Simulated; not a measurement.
# Co3W: convergence and cost, part 2 of 4

Aim, for Co3W: see how the level of the exchange-correlation grid moves the results.

DFT r2SCAN, scalar-relativistic, plane waves, PAW.

**4. Level of the exchange-correlation grid set to 2**

The input, input.yaml:

```yaml
crystal:
  lattice:
    - [3.5668730067, 0.0, 0.0]
    - [0.0, 3.5668730067, 0.0]
    - [0.0, 0.0, 3.5668730067]
  atoms:
    - { symbol: Co, position: [0.5, 0.5, 0.0], spin: -0.53 }
    - { symbol: Co, position: [0.5, 0.0, 0.5], spin: -0.53 }
    - { symbol: Co, position: [0.0, 0.5, 0.5], spin: -0.53 }
    - { symbol: W, position: [0.0, 0.0, 0.0], spin: 0.2 }
basis:
  ecutwfc: 500
  xc_grid: 2
kpoints:
  mp_grid: { grid: [12, 12, 12] }
hamiltonian:
  xc: r2scan
scf:
  occupations: { method: gaussian, width: 0.1 }
output:
  forces: true
  stress: true
  eigenvalues: true
  populations: true
magnetization:
  spin_polarized: true
```

Run with:

```console
$ dft run input.yaml --threads 1 --pin off --max-ram 2560MiB --backend cpu --events-out ev --progress --plain --runs-dir out
```

What it wrote:

```text
Warning: RAYON_NUM_THREADS=1 ignored (pool sized by the plan → 1); use --threads N
Engine: dft, x86_64-unknown-linux-gnu
Pseudopotentials: kind: paw
Pseudopotential: Co, paw, valence charge 17, recommended cutoff 500 eV (meta_gga), Co.paw
Pseudopotential: W, paw, valence charge 14, recommended cutoff 500 eV (meta_gga), W.paw
Functional definition: r2SCAN
  parameter k0 = 0.174
  parameter k1 = 0.065
  parameter a1 = 4.9479
  exchange = r2scan_x(k0 = k0, k1 = k1, a1 = a1)
  correlation = r2scan_c
Crystal: 4 atoms, lattice volume = 45.380 Å³
Basis set: ecut = 500 eV, 1189 PW (Γ), exchange–correlation on 54×54×54 points (8 copies of the dense FFT grid, shifted against one another)
Bands: 41, of which v1, the nominal top of the filled ones, is band 33 counted from 1 (32 counted from 0)
Symmetry: 48 space group operations
Space group: Pm-3m (ITA 221), of the structure as read, at distance tolerance 3.6e-5 Å
Magnetic group: BNS 221.92 (UNI 1594), of the structure as read, at distance tolerance 3.6e-5 Å
k-points: 84 of 1728
Non-local potential: Co, projectors of the file, l = 0: 3, l = 1: 2, l = 2: 3, l = 3: 1
Non-local potential: W, projectors of the file, l = 0: 3, l = 1: 2, l = 2: 2, l = 3: 1
PAW form: soft (Blöchl's): semilocal exchange-correlation on the pseudo side does not see the compensation charge
PAW frozen core: Co, regenerated for the run's functional (the file was generated under x = pbe(κ = 0.804, μ = 0.2195149727645171), c = pbe(β = 0.06672455060314922))
PAW frozen core: W, regenerated for the run's functional (the file was generated under x = pbe(κ = 0.804, μ = 0.2195149727645171), c = pbe(β = 0.06672455060314922))
PAW one-centre angular grid: Co, 590 points (default); XC on 160 Gauss nodes
PAW one-centre angular grid: W, 590 points (default); XC on 160 Gauss nodes
Initial density: superposition of atomic densities (chi_scale 0.1, normalization cell)
Starting moments: Σ|m| = 1.79 μB on 4 of 4 sites
Initial wavefunctions: pseudopotential atomic-orbital guess
Functional: x = r2scan, c = r2scan; τ floored in thin density (d = 2e-4 eV/Å³)
SCF iter   1: F=—  HF=-25788.975940 eV  |F-HF|=—  |Δ(HF+E_count)|=         —  Δρ=5.92e-2 (↑5.92e-2 ↓5.47e-2)  dr2=3.37e0  dr2_τ=3.19e-2  dr2_m=1.83e-2  M=-1.054 μB ∫|m|=1.659 μB  β_m=1.00  ethr=3.10e-3  ⟨swp⟩=5.6  Hψ=22095  notcnv=0
Mixer restart at iter 1: flushing history
preconditioner: auto → Kerker (q_TF=auto, 2.897 Å⁻¹)  [metal: Δε(μ)=0.011 eV  Ē_g=6.497 eV  σ=0.100 eV  W_gap=0.06  n_scr=18 (ndim 8)  ℏωp=31.7 eV  f_vac=0.000  D(μ)=2.35/eV (n_scr^D=26)]
spin=Collinear: Kerker preconditioning applied to the charge; magnetization (m = ρ↑ − ρ↓) channel mixes plain (no charge-response kernel on spin).
SCF iter   2: F=—  HF=-25788.236383 eV  |F-HF|=—  |Δ(HF+E_count)|=   7.40e-1  Δρ=2.44e-2 (↑2.44e-2 ↓2.13e-2)  dr2=9.98e-1  dr2_τ=2.38e-2  dr2_m=6.84e-3  M=-1.023 μB ∫|m|=1.763 μB  β_m=1.00  ethr=3.10e-3  ⟨swp⟩=2.3  Hψ=11605  notcnv=0  defer=245  κ⁻¹=1.0e0(r=1)
SCF iter   3: F=—  HF=-25789.402709 eV  |F-HF|=—  |Δ(HF+E_count)|=    1.17e0  Δρ=2.04e-2 (↑2.04e-2 ↓2.00e-2)  dr2=9.58e-1  dr2_τ=2.84e-3  dr2_m=1.23e-3  M=-1.005 μB ∫|m|=1.803 μB  β_m=1.00  ethr=1.53e-3  ⟨swp⟩=2.2  Hψ=8171  notcnv=0  defer=248  κ⁻¹=1.7e-2(r=2)
SCF iter   4: F=—  HF=-25790.888454 eV  |F-HF|=—  |Δ(HF+E_count)|=    1.49e0  Δρ=1.46e-2 (↑1.43e-2 ↓1.46e-2)  dr2=6.25e-1  dr2_τ=1.26e-3  dr2_m=3.68e-4  M=-0.979 μB ∫|m|=1.835 μB  β_m=1.00  ethr=1.47e-3  ⟨swp⟩=2.9  Hψ=10646  notcnv=0  defer=247  κ⁻¹=1.0e-2(r=3)
SCF iter   5: F=—  HF=-25791.195688 eV  |F-HF|=—  |Δ(HF+E_count)|=   3.07e-1  Δρ=8.41e-3 (↑8.41e-3 ↓7.91e-3)  dr2=8.82e-2  dr2_τ=2.80e-3  dr2_m=7.76e-4  M=-0.967 μB ∫|m|=1.886 μB  β_m=1.00  ethr=9.61e-4  ⟨swp⟩=3.0  Hψ=13786  notcnv=0  defer=256  κ⁻¹=1.2e-3(r=4)
SCF iter   6: F=—  HF=-25791.349783 eV  |F-HF|=—  |Δ(HF+E_count)|=         —  Δρ=4.83e-3 (↑4.12e-3 ↓4.83e-3)  dr2=1.93e-2  dr2_τ=3.36e-4  dr2_m=3.38e-4  M=-1.005 μB ∫|m|=1.901 μB  β_m=1.00  ethr=1.36e-4  ⟨swp⟩=3.2  Hψ=13489  notcnv=0  defer=256
Mixer restart at iter 6: flushing history
SCF iter   7: F=—  HF=-25791.367935 eV  |F-HF|=—  |Δ(HF+E_count)|=   1.82e-2  Δρ=5.34e-3 (↑5.34e-3 ↓4.51e-3)  dr2=2.97e-2  dr2_τ=3.43e-4  dr2_m=1.07e-4  M=-1.012 μB ∫|m|=1.913 μB  β_m=1.00  ethr=2.97e-5  ⟨swp⟩=1.0  Hψ=6888  notcnv=0  defer=256  κ⁻¹=1.0e0(r=1)
SCF iter   8: F=—  HF=-25791.341772 eV  |F-HF|=—  |Δ(HF+E_count)|=   2.62e-2  Δρ=6.82e-3 (↑6.82e-3 ↓5.76e-3)  dr2=3.95e-2  dr2_τ=4.73e-4  dr2_m=2.05e-4  M=-1.003 μB ∫|m|=1.898 μB  β_m=1.00  ethr=2.97e-5  ⟨swp⟩=2.0  Hψ=7489  notcnv=0  defer=256  κ⁻¹=5.0e-1(r=2)
SCF iter   9: F=—  HF=-25791.384566 eV  |F-HF|=—  |Δ(HF+E_count)|=   4.28e-2  Δρ=2.19e-3 (↑2.19e-3 ↓1.83e-3)  dr2=7.63e-3  dr2_τ=2.04e-5  dr2_m=3.49e-5  M=-1.021 μB ∫|m|=1.932 μB  β_m=1.00  ethr=2.97e-5  ⟨swp⟩=2.0  Hψ=13517  notcnv=0  defer=256  κ⁻¹=4.3e-3(r=3)
SCF iter  10: F=—  HF=-25791.385191 eV  |F-HF|=—  |Δ(HF+E_count)|=   6.25e-4  Δρ=1.13e-3 (↑1.13e-3 ↓8.13e-4)  dr2=1.47e-3  dr2_τ=7.66e-6  dr2_m=1.75e-5  M=-1.023 μB ∫|m|=1.940 μB  β_m=1.00  ethr=1.17e-5  ⟨swp⟩=1.5  Hψ=8146  notcnv=0  defer=252  κ⁻¹=2.2e-3(r=4)
SCF iter  11: F=—  HF=-25791.385828 eV  |F-HF|=—  |Δ(HF+E_count)|=   6.37e-4  Δρ=1.97e-4 (↑1.97e-4 ↓1.23e-4)  dr2=2.30e-5  dr2_τ=3.13e-7  dr2_m=2.03e-6  M=-1.026 μB ∫|m|=1.950 μB  β_m=1.00  ethr=2.27e-6  ⟨swp⟩=2.1  Hψ=9423  notcnv=0  defer=250  κ⁻¹=3.7e-4(r=5)
SCF iter  12: F=—  HF=-25791.385852 eV  |F-HF|=—  |Δ(HF+E_count)|=   2.43e-5  Δρ=8.61e-5 (↑8.36e-5 ↓8.61e-5)  dr2=1.05e-5  dr2_τ=5.21e-8  dr2_m=8.04e-8  M=-1.027 μB ∫|m|=1.952 μB  β_m=1.00  ethr=3.53e-8  ⟨swp⟩=2.0  Hψ=12474  notcnv=0  defer=250  κ⁻¹=5.0e-5(r=6)
SCF iter  13: F=—  HF=-25791.385862 eV  |F-HF|=—  |Δ(HF+E_count)|=   1.02e-5  Δρ=4.02e-5 (↑2.31e-5 ↓4.02e-5)  dr2=1.00e-6  dr2_τ=6.87e-8  dr2_m=8.13e-8  M=-1.027 μB ∫|m|=1.954 μB  β_m=1.00  ethr=1.61e-8  ⟨swp⟩=2.0  Hψ=12357  notcnv=0  defer=250  κ⁻¹=9.5e-6(r=7)
SCF iter  14: F=—  HF=-25791.385864 eV  |F-HF|=—  |Δ(HF+E_count)|=   1.61e-6  Δρ=2.36e-5 (↑2.36e-5 ↓2.14e-5)  dr2=6.47e-7  dr2_τ=8.38e-9  dr2_m=3.69e-9  M=-1.028 μB ∫|m|=1.954 μB  β_m=1.00  ethr=1.54e-9  ⟨swp⟩=2.0  Hψ=12360  notcnv=0  defer=250  κ⁻¹=3.0e-6(r=8)
SCF iter  15: F=—  HF=-25791.385864 eV  |F-HF|=—  |Δ(HF+E_count)|=   2.70e-7  Δρ=1.57e-5 (↑1.57e-5 ↓1.16e-5)  dr2=1.93e-7  dr2_τ=3.13e-9  dr2_m=8.88e-9  M=-1.028 μB ∫|m|=1.954 μB  β_m=1.00  ethr=9.95e-10  ⟨swp⟩=2.0  Hψ=9343  notcnv=0  defer=250  κ⁻¹=1.2e-6(r=8)
SCF iter  16: F=—  HF=-25791.385864 eV  |F-HF|=—  |Δ(HF+E_count)|=   2.89e-8  Δρ=4.98e-6 (↑4.78e-6 ↓4.98e-6)  dr2=1.71e-8  dr2_τ=5.77e-10  dr2_m=4.61e-10  M=-1.027 μB ∫|m|=1.955 μB  β_m=1.00  ethr=2.98e-10  ⟨swp⟩=2.0  Hψ=12369  notcnv=0  defer=250  κ⁻¹=1.5e-7(r=8)
SCF iter  17: F=—  HF=-25791.385864 eV  |F-HF|=—  |Δ(HF+E_count)|=   4.33e-8  Δρ=3.37e-6 (↑3.37e-6 ↓3.35e-6)  dr2=8.59e-9  dr2_τ=3.82e-10  dr2_m=3.86e-10  M=-1.027 μB ∫|m|=1.955 μB  β_m=1.00  ethr=2.63e-11  ⟨swp⟩=2.0  Hψ=9664  notcnv=0  defer=250  κ⁻¹=1.8e-7(r=8)
SCF iter  18: F=-25791.385864 eV  HF=-25791.385864 eV  |F-HF|=2.10e-8  |Δ(HF+E_count)|=   5.50e-8  Δρ=5.22e-6 (↑5.22e-6 ↓2.68e-6)  dr2=2.72e-8  dr2_τ=2.32e-10  dr2_m=1.00e-9  M=-1.028 μB ∫|m|=1.955 μB  ethr=1.32e-11  ⟨swp⟩=8.2  Hψ=26324  notcnv=0
SCF 1 converged in 18 iterations: F = -25791.385864 eV  dr2 = 2.72e-8
this state was not tested for a lower state beside it, because the mixer in use, unlike msr1, does not test its closes by its own steps (another_mixer; see scf.mixing.algorithm and scf.lower_state_search)
SCF converged after 18 iterations
Magnetization: -1.0275 μB (31.9862 up, 33.0138 down)
Absolute magnetization: 1.9556 μB (∫|ρ↑−ρ↓|, with the PAW one-centre terms)
Spin contamination: 0.1046 ħ² per cell (⟨S²⟩ above its minimum at these occupations)
Per-site moments (μB) at R_I (Å): [(-0.48210126072805926, 1.0403910374008882), (-0.48210126072805903, 1.0403910374008882), (-0.4821012607280586, 1.0403910374008882), (0.17926911406171542, 1.0403910374008882)]
Free energy (F): -25791.385864 eV
Harris-Foulkes:  -25791.385864 eV  (|F-HF|=2.10e-8)
Internal energy: -25791.379461 eV  (E = F + TS)
E sigma→0 (E₀):  -25791.382662 eV
Entropy (-TS):   -0.006403 eV (-1.601 meV/atom)
Fermi energy:    21.512109 eV
--- Per-component energies (eV) ---
  E_band       = -777.857409
  E_kinetic    = 1824.364394
  E_local      = -9156.160453  (includes V_loc(G=0)·N_el)
  E_nonlocal   = 1366.854174
  E_hartree    = 3870.640678
  E_xc         = -725.399890
  E_vxc        = -955.164906  (∫ρ·V_xc dr)
  E_paw        = -13164.249619  (= ΣΔE_a)
  E_vpaw       = -1657.123254  (= ΣTr[D̂ρ^β])
  E_aug_tail   = 0.000064  (compensation charges beyond the density's cutoff)
  E_vtau       = 58.078091  (kinetic-family band-sum trace: ∫τ·v_τ [+ j·A + Jᵃ·Aᵃ] dr)
  E_ewald      = -9805.955241
  E_core_change = -1.473567  (= ΣΔE_core)
  E_smearing   = -0.006403  (= −TS)
  E_closure    = 0.000000  (closes the sum)
  Σ components = -25791.385864   (vs F -25791.385864, Δ=0.00e0)
--- Forces (eV/Å), atoms counted from 1 ---
  atom   1  Co     0.00000000     0.00000000     0.00000000
  atom   2  Co     0.00000000    -0.00000000     0.00000000
  atom   3  Co     0.00000000     0.00000000     0.00000000
  atom   4  W     -0.00000000    -0.00000000    -0.00000000
  max |Σ_I F_I| component: 2.29e-28 eV/Å
--- Stress (GPa, compression-positive) ---
       -0.549052      -0.000000       0.000000
       -0.000000      -0.549052       0.000000
        0.000000       0.000000      -0.549052
  P = ⅓ Tr σ = -0.5491 GPa (-5.491 kbar)
--- Band table (eV; the first three rows and the last of 168) ---
  k-point 0 ↑: bands = ["-76.7807", "-76.7332", "-76.7332", "-55.0802", "-38.7312", "-38.7312", "-38.7312", "-38.6595", "-38.6595", "-38.6595", "-38.3950", "-38.3950", "-38.3950", "-18.6754", "-18.6754", "-18.6754", "11.1580", "15.1096", "15.1096", "16.6677", "16.6677", "16.6677", "16.6971", "19.7950", "19.7950", "19.7950", "20.8756", "20.8756", "21.6950", "22.4421", "22.4421", "22.4421", "23.4558", "23.4558", "23.9339", "23.9339", "23.9339", "24.7727", "24.7727", "24.7727", "32.2427"]
  k-point 1 ↑: bands = ["-76.7799", "-76.7339", "-76.7331", "-55.0802", "-38.7296", "-38.7296", "-38.7290", "-38.6601", "-38.6601", "-38.6597", "-38.3973", "-38.3960", "-38.3960", "-18.6814", "-18.6758", "-18.6758", "11.2675", "15.1726", "15.1798", "16.7079", "16.7185", "16.7185", "16.7318", "19.7438", "19.8273", "19.8273", "20.8342", "20.8828", "21.6523", "22.1480", "22.1480", "22.4422", "23.0431", "23.3944", "23.5931", "23.5931", "23.9707", "24.7585", "25.3604", "25.3604", "32.4532"]
  k-point 2 ↑: bands = ["-76.7778", "-76.7359", "-76.7331", "-55.0801", "-38.7248", "-38.7248", "-38.7228", "-38.6619", "-38.6619", "-38.6603", "-38.4037", "-38.3988", "-38.3988", "-18.6977", "-18.6767", "-18.6767", "11.5886", "15.3535", "15.3639", "16.8253", "16.8339", "16.8701", "16.8701", "19.5959", "19.9224", "19.9224", "20.7131", "20.8998", "21.4739", "21.4739", "21.5227", "22.1924", "22.4426", "23.1498", "23.1498", "23.2314", "23.8547", "24.7210", "26.3657", "26.3657", "32.8124"]
  k-point 83 ↓: bands = ["-77.5661", "-77.5661", "-77.5661", "-54.9570", "-39.5494", "-39.4944", "-39.4944", "-39.4944", "-39.3179", "-39.3179", "-39.3179", "-39.3019", "-39.3019", "-18.5692", "-18.5692", "-18.5692", "15.2916", "15.2916", "15.2916", "16.1907", "18.8526", "18.8526", "18.8526", "19.1121", "19.1121", "19.1949", "19.1949", "19.1949", "20.7411", "21.0091", "21.0091", "21.0091", "21.4534", "21.4534", "21.4534", "22.7113", "22.7113", "22.7113", "24.1851", "24.1851", "29.1502"]
--- Löwdin populations: 4 sites ---
  site symbol       q [e]    m [muB]
     0     Co     16.7620    -0.4819
     1     Co     16.7620    -0.4819
     2     Co     16.7620    -0.4819
     3      W     13.9252     0.3025
  spilling = 0.012136 (of n_electrons = 65.000000)
```

It took 36 s on 1 thread of Intel Xeon 6975P-C (Granite Rapids), shared host; peak memory 0.69 GiB.

This run gives -6447.8457 eV/atom at zero smearing, pressure -0.55 GPa and no gap on the mesh. Site moments in spheres: Co -0.48 (×3), W +0.18 μB; cell moment -1.03 μB. The log warns that the state wasn't tested for a lower one.

[end of part 2 of 4]
